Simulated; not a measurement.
Molecular dynamics of NaOs$_{2}$O$_{6}$

The input (input.yaml):

```yaml
crystal:
  lattice:
    - [0.0, 5.096785, 5.096785]
    - [5.096785, 0.0, 5.096785]
    - [5.096785, 5.096785, 0.0]
  atoms:
    - { symbol: Na, position: [0.52933323, 0.5520202, 0.2560803] }
    - { symbol: Na, position: [0.60212398, 0.653297, 0.61347099] }
    - { symbol: Os, position: [0.12109743, 0.61941501, 0.11880924] }
    - { symbol: Os, position: [0.62869102, 0.13788617, 0.13082372] }
    - { symbol: Os, position: [0.14122233, 0.14114259, 0.62316182] }
    - { symbol: Os, position: [0.12329938, 0.10062399, 0.16744777] }
    - { symbol: O, position: [0.19015888, 0.80494148, 0.8227306] }
    - { symbol: O, position: [0.83191582, 0.18659949, 0.20105637] }
    - { symbol: O, position: [0.79407246, 0.80473601, 0.19610015] }
    - { symbol: O, position: [0.81375114, 0.18350072, 0.81374814] }
    - { symbol: O, position: [0.42722284, 0.07598518, 0.0631391] }
    - { symbol: O, position: [0.02935811, 0.43044814, 0.09709846] }
    - { symbol: O, position: [0.2175078, 0.18197417, 0.80720281] }
    - { symbol: O, position: [0.01415178, 0.45088964, 0.45364929] }
    - { symbol: O, position: [0.09892523, 0.03294525, 0.47354719] }
    - { symbol: O, position: [0.43887995, 0.11738909, 0.44277013] }
    - { symbol: O, position: [0.17325162, 0.82134508, 0.17570004] }
    - { symbol: O, position: [0.47099486, 0.48453718, 0.02145492] }
basis:
  ecutwfc: 420.0
kpoints:
  mp_grid: { grid: [2, 2, 2] }
hamiltonian:
  xc: pbe
scf:
  occupations: { method: fermi_dirac, width: 0.05 }
  lower_state_search: "off"
md:
  timestep: 1.5
  n_steps: 400
  ensemble: nve
  temperature: 1560.0
  initial_velocities: maxwell_boltzmann
  seed: 238276
```

Launched with:

```bash
$ dft run input.yaml --threads 2 --pin off --max-ram 5120MiB --backend cpu --events-out ev --progress --plain --runs-dir out
```

It goes on from the last frame of an earlier run, with new velocities.

Output, in part (step lines):

```
md step     0: t =     0.00 fs  T =  1560.0 K  F+E_penalty+E_count = -55308.85286411 eV  E_kin = 3.427975 eV  conserved = -55305.42488894 eV  (11 SCF iters)
md step     1: t =     1.50 fs  T =  1550.9 K  F+E_penalty+E_count = -55308.83319532 eV  E_kin = 3.407947 eV  conserved = -55305.42524860 eV  (10 SCF iters)
md step     2: t =     3.00 fs  T =  1544.9 K  F+E_penalty+E_count = -55308.82071619 eV  E_kin = 3.394753 eV  conserved = -55305.42596354 eV  (10 SCF iters)
md step     3: t =     4.50 fs  T =  1536.9 K  F+E_penalty+E_count = -55308.80407337 eV  E_kin = 3.377266 eV  conserved = -55305.42680735 eV  (9 SCF iters)
md step     4: t =     6.00 fs  T =  1521.2 K  F+E_penalty+E_count = -55308.77029037 eV  E_kin = 3.342803 eV  conserved = -55305.42748784 eV  (9 SCF iters)
md step     5: t =     7.50 fs  T =  1493.3 K  F+E_penalty+E_count = -55308.70910146 eV  E_kin = 3.281365 eV  conserved = -55305.42773647 eV  (6 SCF iters)
md step     6: t =     9.00 fs  T =  1451.4 K  F+E_penalty+E_count = -55308.61674868 eV  E_kin = 3.189336 eV  conserved = -55305.42741226 eV  (5 SCF iters)
md step     7: t =    10.50 fs  T =  1397.6 K  F+E_penalty+E_count = -55308.49781147 eV  E_kin = 3.071196 eV  conserved = -55305.42661567 eV  (5 SCF iters)
[... lines left out ...]
md step   399: t =   598.50 fs  T =  1366.9 K  F+E_penalty+E_count = -55308.42902791 eV  E_kin = 3.003686 eV  conserved = -55305.42534202 eV  (4 SCF iters)
md step   400: t =   600.00 fs  T =  1368.9 K  F+E_penalty+E_count = -55308.43304041 eV  E_kin = 3.008005 eV  conserved = -55305.42503501 eV  (8 SCF iters)
```

The steps, from the saved trajectory:

```csv
time (fs),T (K),potential energy less start (eV),conserved less start (meV/atom)
0,1560,0.000,0.00
19.5,1147,0.908,0.05
39,975,1.287,0.06
58.5,1302,0.567,0.06
78,1544,0.035,-0.01
97.5,1642,-0.182,-0.17
117,933,1.378,-0.04
136.5,1223,0.738,-0.18
156,1546,0.028,-0.11
175.5,1365,0.427,-0.11
195,1261,0.657,-0.02
214.5,1247,0.688,-0.02
234,1335,0.493,-0.08
253.5,1428,0.288,-0.14
273,1288,0.596,-0.09
292.5,1297,0.577,-0.02
312,1271,0.634,-0.10
331.5,1461,0.217,-0.02
351,1373,0.412,0.00
370.5,952,1.335,-0.03
390,1205,0.777,-0.11
409.5,1431,0.279,-0.22
429,1230,0.724,-0.06
448.5,1403,0.343,-0.10
468,1295,0.581,-0.05
487.5,1279,0.615,-0.14
507,1584,-0.058,-0.24
526.5,993,1.248,0.07
546,1309,0.550,-0.12
565.5,1212,0.764,-0.07
585,1296,0.579,-0.09
```

All steps were run. The conserved energy stayed within 0.31 meV per atom of its start (net change -0.0081 meV per atom), so the integration is sound. A run of 0.6 ps of so small a system gives no equilibrium averages. Limits of this set-up: coarse k mesh.

Mean squared displacements from the first frame to the last, about the centre of mass: Na 15.67 Å², Os 0.09 Å², O 0.17 Å².

Last frame:

```xyz
18
Lattice="0.0000 5.0968 5.0968 5.0968 0.0000 5.0968 5.0968 5.0968 0.0000" Properties=species:S:1:pos:R:3
Na 3.684 6.775 3.536
Na 6.379 9.356 9.491
Os 3.888 1.227 3.855
Os 1.384 3.876 3.777
Os 3.809 3.711 1.188
Os 1.378 1.040 1.299
O 8.232 5.034 5.006
O 2.315 5.244 4.959
O 5.320 5.218 8.178
O 5.134 8.315 5.053
O 0.575 2.147 2.948
O 2.715 0.355 2.607
O 5.214 4.861 2.308
O 4.439 2.523 2.461
O 2.556 2.409 0.684
O 2.423 4.745 2.348
O 4.984 1.700 5.358
O 2.663 2.485 4.424
```

The run took 23 min on 2 threads of Intel(R) Xeon(R) Platinum 8259CL CPU @ 2.50GHz (Skylake/Cascade Lake), with other jobs on the host, peak memory 0.97 GiB.
